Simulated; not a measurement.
**MoH+ (quintet): correlated methods under varied settings at distance Mo1–H2 = 1.666 Å**

Aim: run MoH+ (quintet) at one geometry under a spread of methods and options, and see what each costs and gives.

Method: the settings change from run to run; program: unnamed code, Gaussian basis.

29 further runs of the same task are left out: 18 for a known fault of the program, 11 that didn't finish.

## (1) The system

The geometry derives from a PBE0/def2-TZVP stationary point (not a proven minimum). One bond is set to the value named and the two fragments are kept rigid. No spin-orbit coupling is included. Elements past krypton take def2 core potentials.

2 atoms, charge 1, spin multiplicity 5.

Atoms are counted from 1 here; the program's logs count them from 0.

Bond lengths: Mo1–H2 1.666 Å.

## (2) CISD/def2-TZVP

Input file in.yaml:

```yaml
crystal:
  periodic: [false, false, false]
  atoms:
    - {symbol: Mo, position_ang: [0.000000, 0.000000, 0.000000]}
    - {symbol: H, position_ang: [0.000000, 0.000000, 1.666200]}
basis:
  gaussian: {orbitals: def2-TZVP}
total_charge: 1
magnetization: {spin_polarized: false, initial_magnetization: 4}
hamiltonian: {pseudopotentials: {relativity: none}}
correlation: {active_space: {ras: {orbitals: [1, 4, 37], electrons: 6, max_holes: 2, max_particles: 2}, fixed_orbitals: true}}
accuracy: high
```

Run with:

```
$ dft run in.yaml --threads 1 --pin off --events-out ev --progress --plain --max-ram 2393MiB
```

Output:

```text
Functional definition: HF
  name "HF"
  cite "Fock, Z. Phys. 61, 126 (1930) doi:10.1007/BF01340294"
  parent pbe
  exchange = exact_x
  correlation = 0
764 factors; integrals over basis functions are off by at most 3.2e-9 eV
mean field evaluation 1: about -1844.4240 eV, gradient 1.6e1 eV
mean field evaluation 2: about -1844.4280 eV, gradient 1.6e1 eV
mean field evaluation 4: about -1845.1557 eV, gradient 1.8e0 eV
mean field evaluation 8: about -1845.1697 eV, gradient 9.7e-2 eV
mean field evaluation 16: about -1845.1698 eV, gradient 4.1e-3 eV
mean field evaluation 32: about -1845.2603 eV, gradient 9.8e-1 eV
mean field evaluation 64: about -1845.1698 eV, gradient 4.7e-7 eV
mean field evaluation 96: about -1845.6279 eV, gradient 5.5e0 eV
mean field evaluation 128: about -1845.1685 eV, gradient 3.2e-1 eV
mean field -1846.24030765 eV, -67.8480798796 hartree, gradient 1.9e-8 eV, S^2 6.000000; 14 other end points of the search recorded, 0 dependent functions left out
reference -1846.24030765 eV, -67.8480798796 hartree; 9, 5 occupied and 37, 41 virtual orbitals, 764 factors
state -1848.74144368 eV, -67.9399949333 hartree
Total energy: -1848.74144368 eV, -67.9399949333 hartree
```

It took 2.6 s on 1 thread of Arm Neoverse V1, shared host.

From the report: 10,324 determinants.

## (3) CISD/def2-TZVP

Input file in.yaml:

```yaml
crystal:
  periodic: [false, false, false]
  atoms:
    - {symbol: Mo, position_ang: [0.000000, 0.000000, 0.000000]}
    - {symbol: H, position_ang: [0.000000, 0.000000, 1.666200]}
basis:
  gaussian: {orbitals: def2-TZVP}
total_charge: 1
magnetization: {spin_polarized: false, initial_magnetization: 4}
correlation: {active_space: {ras: {orbitals: [5, 4, 37], electrons: 14, max_holes: 2, max_particles: 2}, fixed_orbitals: true}}
```

The command is unchanged.

Output:

```text
Functional definition: HF
  name "HF"
  cite "Fock, Z. Phys. 61, 126 (1930) doi:10.1007/BF01340294"
  parent pbe
  exchange = exact_x
  correlation = 0
407 factors; integrals over basis functions are off by at most 1.1e-3 eV
mean field evaluation 1: about -1844.4246 eV, gradient 1.6e1 eV
mean field evaluation 2: about -1844.4281 eV, gradient 1.6e1 eV
mean field evaluation 4: about -1845.1557 eV, gradient 1.8e0 eV
mean field evaluation 8: about -1845.1697 eV, gradient 9.6e-2 eV
mean field evaluation 16: about -1845.1821 eV, gradient 7.3e-1 eV
mean field evaluation 32: about -1846.2403 eV, gradient 8.9e-6 eV
mean field evaluation 64: about -1846.0940 eV, gradient 6.4e0 eV
mean field evaluation 96: about -1845.3071 eV, gradient 6.9e-1 eV
mean field -1846.24030158 eV, -67.8480796565 hartree, gradient 7.6e-6 eV, S^2 6.000000; 15 other end points of the search recorded, 0 dependent functions left out
reference -1846.24030158 eV, -67.8480796565 hartree; 9, 5 occupied and 37, 41 virtual orbitals, 407 factors
state -1853.81077924 eV, -68.1262895789 hartree
Total energy: -1853.81077924 eV, -68.1262895789 hartree
```

Run time: 28 s. Hardware: 1 thread of Arm Neoverse V1, shared host.

From the report: 230,302 determinants.

## (4) BCCD/def2-TZVP

Input file in.yaml:

```yaml
crystal:
  periodic: [false, false, false]
  atoms:
    - {symbol: Mo, position_ang: [0.000000, 0.000000, 0.000000]}
    - {symbol: H, position_ang: [0.000000, 0.000000, 1.666200]}
basis:
  gaussian: {orbitals: def2-TZVP}
total_charge: 1
magnetization: {spin_polarized: true, initial_magnetization: 4}
hamiltonian: {xc: {name: r2SCAN}, pseudopotentials: {relativity: scalar}}
correlation: {method: bccd, electrons: outside_noble_gas}
accuracy: high
```

Launched as before.

Output, shortened:

```text
Functional definition: r2SCAN
  name "r2SCAN"
  cite "Furness, Kaplan, Ning, Perdew & Sun, J. Phys. Chem. Lett. 11, 8208 (2020) doi:10.1021/acs.jpclett.0c02405"
  cite "Furness, Kaplan, Ning, Perdew & Sun, J. Phys. Chem. Lett. 11, 9248 (2020) doi:10.1021/acs.jpclett.0c03077"
  parent r2scan
[...]
764 factors; integrals over basis functions are off by at most 3.2e-9 eV
[...]
mean field -1862.57244174 eV, -68.4482747370 hartree, gradient 6.7e-8 eV, S^2 6.036122; 11 other end points of the search recorded, 0 dependent functions left out
4 core orbitals not correlated: weight in the atoms' cores, before any rotation towards them, 0.999 or more for the frozen orbitals, at most 0.001 for the correlated occupied ones
reference -1846.19677830 eV, -67.8464802053 hartree; 5, 1 occupied and 37, 41 virtual orbitals, 764 factors
second order -2.24632501 eV of doubles, -0.12080687 eV of singles
cycle   1  -2.52995944 eV  change   -1.6e-1 eV  update   4.3e-2
[...]
cycle  31  -2.63245714 eV  change  -9.9e-11 eV  update  5.6e-10
Total energy: -1848.82923544 eV, -67.9432212210 hartree
Relativity: scalar
```

Run time: 39 s. Hardware: 1 thread of Arm Neoverse V1, shared host; peak memory 0.28 GiB.

From the report: ⟨S²⟩ of the determinant 6.036 (pure quintet: 6.00); correlation -2.6325 eV; largest double amplitude 0.05.

## (5) CISD/def2-TZVP

Input file in.yaml:

```yaml
crystal:
  periodic: [false, false, false]
  atoms:
    - {symbol: Mo, position_ang: [0.000000, 0.000000, 0.000000]}
    - {symbol: H, position_ang: [0.000000, 0.000000, 1.666200]}
basis:
  gaussian: {orbitals: def2-TZVP}
total_charge: 1
magnetization: {spin_polarized: false, initial_magnetization: 4}
hamiltonian: {pseudopotentials: {relativity: none}}
correlation: {active_space: {ras: {orbitals: [1, 4, 37], electrons: 6, max_holes: 2, max_particles: 2}, fixed_orbitals: true}}
output: {forces: true}
```

Same command.

Output, shortened:

```text
Functional definition: HF
  name "HF"
  cite "Fock, Z. Phys. 61, 126 (1930) doi:10.1007/BF01340294"
  parent pbe
[...]
407 factors; integrals over basis functions are off by at most 1.1e-3 eV
[...]
mean field -1846.24030158 eV, -67.8480796565 hartree, gradient 7.6e-6 eV, S^2 6.000000; 15 other end points of the search recorded, 0 dependent functions left out
reference -1846.24030158 eV, -67.8480796565 hartree; 9, 5 occupied and 37, 41 virtual orbitals, 407 factors
state -1848.74144404 eV, -67.9399949467 hartree
[...]
Total energy: -1848.74144404 eV, -67.9399949467 hartree
Atom 0 at     0.000000     0.000000     0.000000 Å, force    -0.000000    -0.000000    -0.072555 eV/Å
Atom 1 at     0.000000     0.000000     1.666200 Å, force     0.000000     0.000000     0.072555 eV/Å
Dipole moment:     0.000000    -0.000000    -0.473319 e Å
```

Wall time 2.9 s (1 thread of Arm Neoverse V1, shared host).

From the report: 10,324 determinants.

## (6) CCSD(T) on UHF/def2-TZVP

Input file in.yaml:

```yaml
crystal:
  periodic: [false, false, false]
  atoms:
    - {symbol: Mo, position_ang: [0.000000, 0.000000, 0.000000]}
    - {symbol: H, position_ang: [0.000000, 0.000000, 1.666200]}
basis:
  gaussian: {orbitals: def2-TZVP}
total_charge: 1
magnetization: {spin_polarized: true, initial_magnetization: 4}
correlation: {method: ccsd_t, electrons: valence}
output: {forces: true}
```

Launched as before.

Output, shortened:

```text
Functional definition: HF
  name "HF"
  cite "Fock, Z. Phys. 61, 126 (1930) doi:10.1007/BF01340294"
  parent pbe
[...]
407 factors; integrals over basis functions are off by at most 1.1e-3 eV
[...]
mean field -1846.46981705 eV, -67.8565141945 hartree, gradient 2.0e-6 eV, S^2 6.110990; 16 other end points of the search recorded, 0 dependent functions left out
determinant -1846.46981705 eV, -67.8565141945 hartree, with singles and doubles -1854.26255778 eV, -68.1428921339 hartree
determinant -1845.52422441 eV, -67.8217643057 hartree, with singles and doubles -1853.39200140 eV, -68.1108997773 hartree
determinant -1845.43980301 eV, -67.8186618766 hartree, with singles and doubles -1853.32455603 eV, -68.1084212055 hartree
determinant -1843.77747420 eV, -67.7575724195 hartree, with singles and doubles -1851.07566067 eV, -68.0257758254 hartree
reference -1846.46981705 eV, -67.8565141945 hartree; 9, 5 occupied and 37, 41 virtual orbitals, 407 factors
second order -7.48406989 eV of doubles, -0.00000000 eV of singles
cycle   1  -7.78830700 eV  change   -1.7e-1 eV  update   2.1e-2
[...]
cycle  14  -7.81011821 eV  change    1.8e-7 eV  update   4.1e-7
perturbative correction -0.17487137 eV, -0.0064264043 hartree
[...]
Total energy: -1854.45480663 eV, -68.1499571490 hartree
Atom 0 at     0.000000     0.000000     0.000000 Å, force    -0.000000    -0.000000    -0.094591 eV/Å
Atom 1 at     0.000000     0.000000     1.666200 Å, force     0.000000    -0.000000     0.094592 eV/Å
Dipole moment:     0.000000     0.000000    -0.455786 e Å
```

It took 9.5 s on 1 thread of Arm Neoverse V1, shared host.

From the report: ⟨S²⟩ of the determinant 6.111 (pure quintet: 6.00); correlation -7.9850 eV; T1 0.023; largest double amplitude 0.05.

## (7) CCSD(T) on UHF/def2-TZVP

Input file in.yaml:

```yaml
crystal:
  periodic: [false, false, false]
  atoms:
    - {symbol: Mo, position_ang: [0.000000, 0.000000, 0.000000]}
    - {symbol: H, position_ang: [0.000000, 0.000000, 1.666200]}
basis:
  gaussian: {orbitals: def2-TZVP, point_charges: [{charge: 1.00, position_ang: [4.374, -0.440, 0.751]}]}
total_charge: 1
magnetization: {spin_polarized: true, initial_magnetization: 4}
correlation: {method: ccsd_t, electrons: outside_noble_gas}
accuracy: high
```

Launched as before.

Output, shortened:

```text
Functional definition: HF
  name "HF"
  cite "Fock, Z. Phys. 61, 126 (1930) doi:10.1007/BF01340294"
  parent pbe
[...]
764 factors; integrals over basis functions are off by at most 3.2e-9 eV
[...]
mean field -1843.29668480 eV, -67.7399037351 hartree, gradient 9.6e-8 eV, S^2 6.103456; 17 other end points of the search recorded, 0 dependent functions left out
determinant -1843.29668480 eV, -67.7399037351 hartree, with singles and doubles -1845.70613651 eV, -67.8284494521 hartree
determinant -1842.49178073 eV, -67.7103240560 hartree, with singles and doubles -1844.80646767 eV, -67.7953872322 hartree
determinant -1842.42058661 eV, -67.7077077205 hartree, with singles and doubles -1844.73559899 eV, -67.7927828563 hartree
determinant -1842.35364995 eV, -67.7052478435 hartree, with singles and doubles -1844.68485221 eV, -67.7909179464 hartree
determinant -1842.32603489 eV, -67.7042330087 hartree, with singles and doubles -1844.66008087 eV, -67.7900076164 hartree
4 core orbitals not correlated: weight in the atoms' cores, before any rotation towards them, 0.999 or more for the frozen orbitals, at most 0.000 for the correlated occupied ones
reference -1843.29668480 eV, -67.7399037351 hartree; 5, 1 occupied and 37, 41 virtual orbitals, 764 factors
second order -1.98118047 eV of doubles, -0.00000000 eV of singles
cycle   1  -2.39368444 eV  change   -8.4e-2 eV  update   1.8e-2
[...]
cycle  35  -2.41496702 eV  change   4.6e-10 eV  update  4.6e-10
perturbative correction -0.05020688 eV, -0.0018450686 hartree
Total energy: -1845.76185870 eV, -67.8304972048 hartree
```

It took 7 s on 1 thread of Arm Neoverse V1, shared host.

From the report: ⟨S²⟩ of the determinant 6.103 (pure quintet: 6.00); correlation -2.4652 eV; T1 0.036; largest double amplitude 0.04.

## (8) All runs side by side

| level | correlated | functions | energy (eV) | time |
| --- | --- | --- | --- | --- |
| CISD/def2-TZVP | outside noble gas | 46 | -1848.7414 | 2.6 s |
| CISD/def2-TZVP | valence | 46 | -1853.8108 | 28 s |
| BCCD/def2-TZVP (on r2SCAN orbitals, relativity set) | outside noble gas | 46 | -1848.8292 | 39 s |
| CISD/def2-TZVP | outside noble gas | 46 | -1848.7414 | 2.9 s |
| CCSD(T) on UHF/def2-TZVP | valence | 46 | -1854.4548 | 9.5 s |
| CCSD(T) on UHF/def2-TZVP (beside a point charge) | outside noble gas | 46 | -1845.7619 | 7 s |

## (9) What came out

| quantity | value |
| --- | --- |
| runs | 6 |
| quickest | CISD/def2-TZVP, 2.6 s |
| slowest | BCCD/def2-TZVP (on r2SCAN orbitals, relativity set), 39 s |

Total energies in different bases, with other cores or another treatment of relativity can't be set against each other. BCCD/def2-TZVP (on r2SCAN orbitals, relativity set) took 15 times as long as CISD/def2-TZVP; the jobs differ in more than the method.
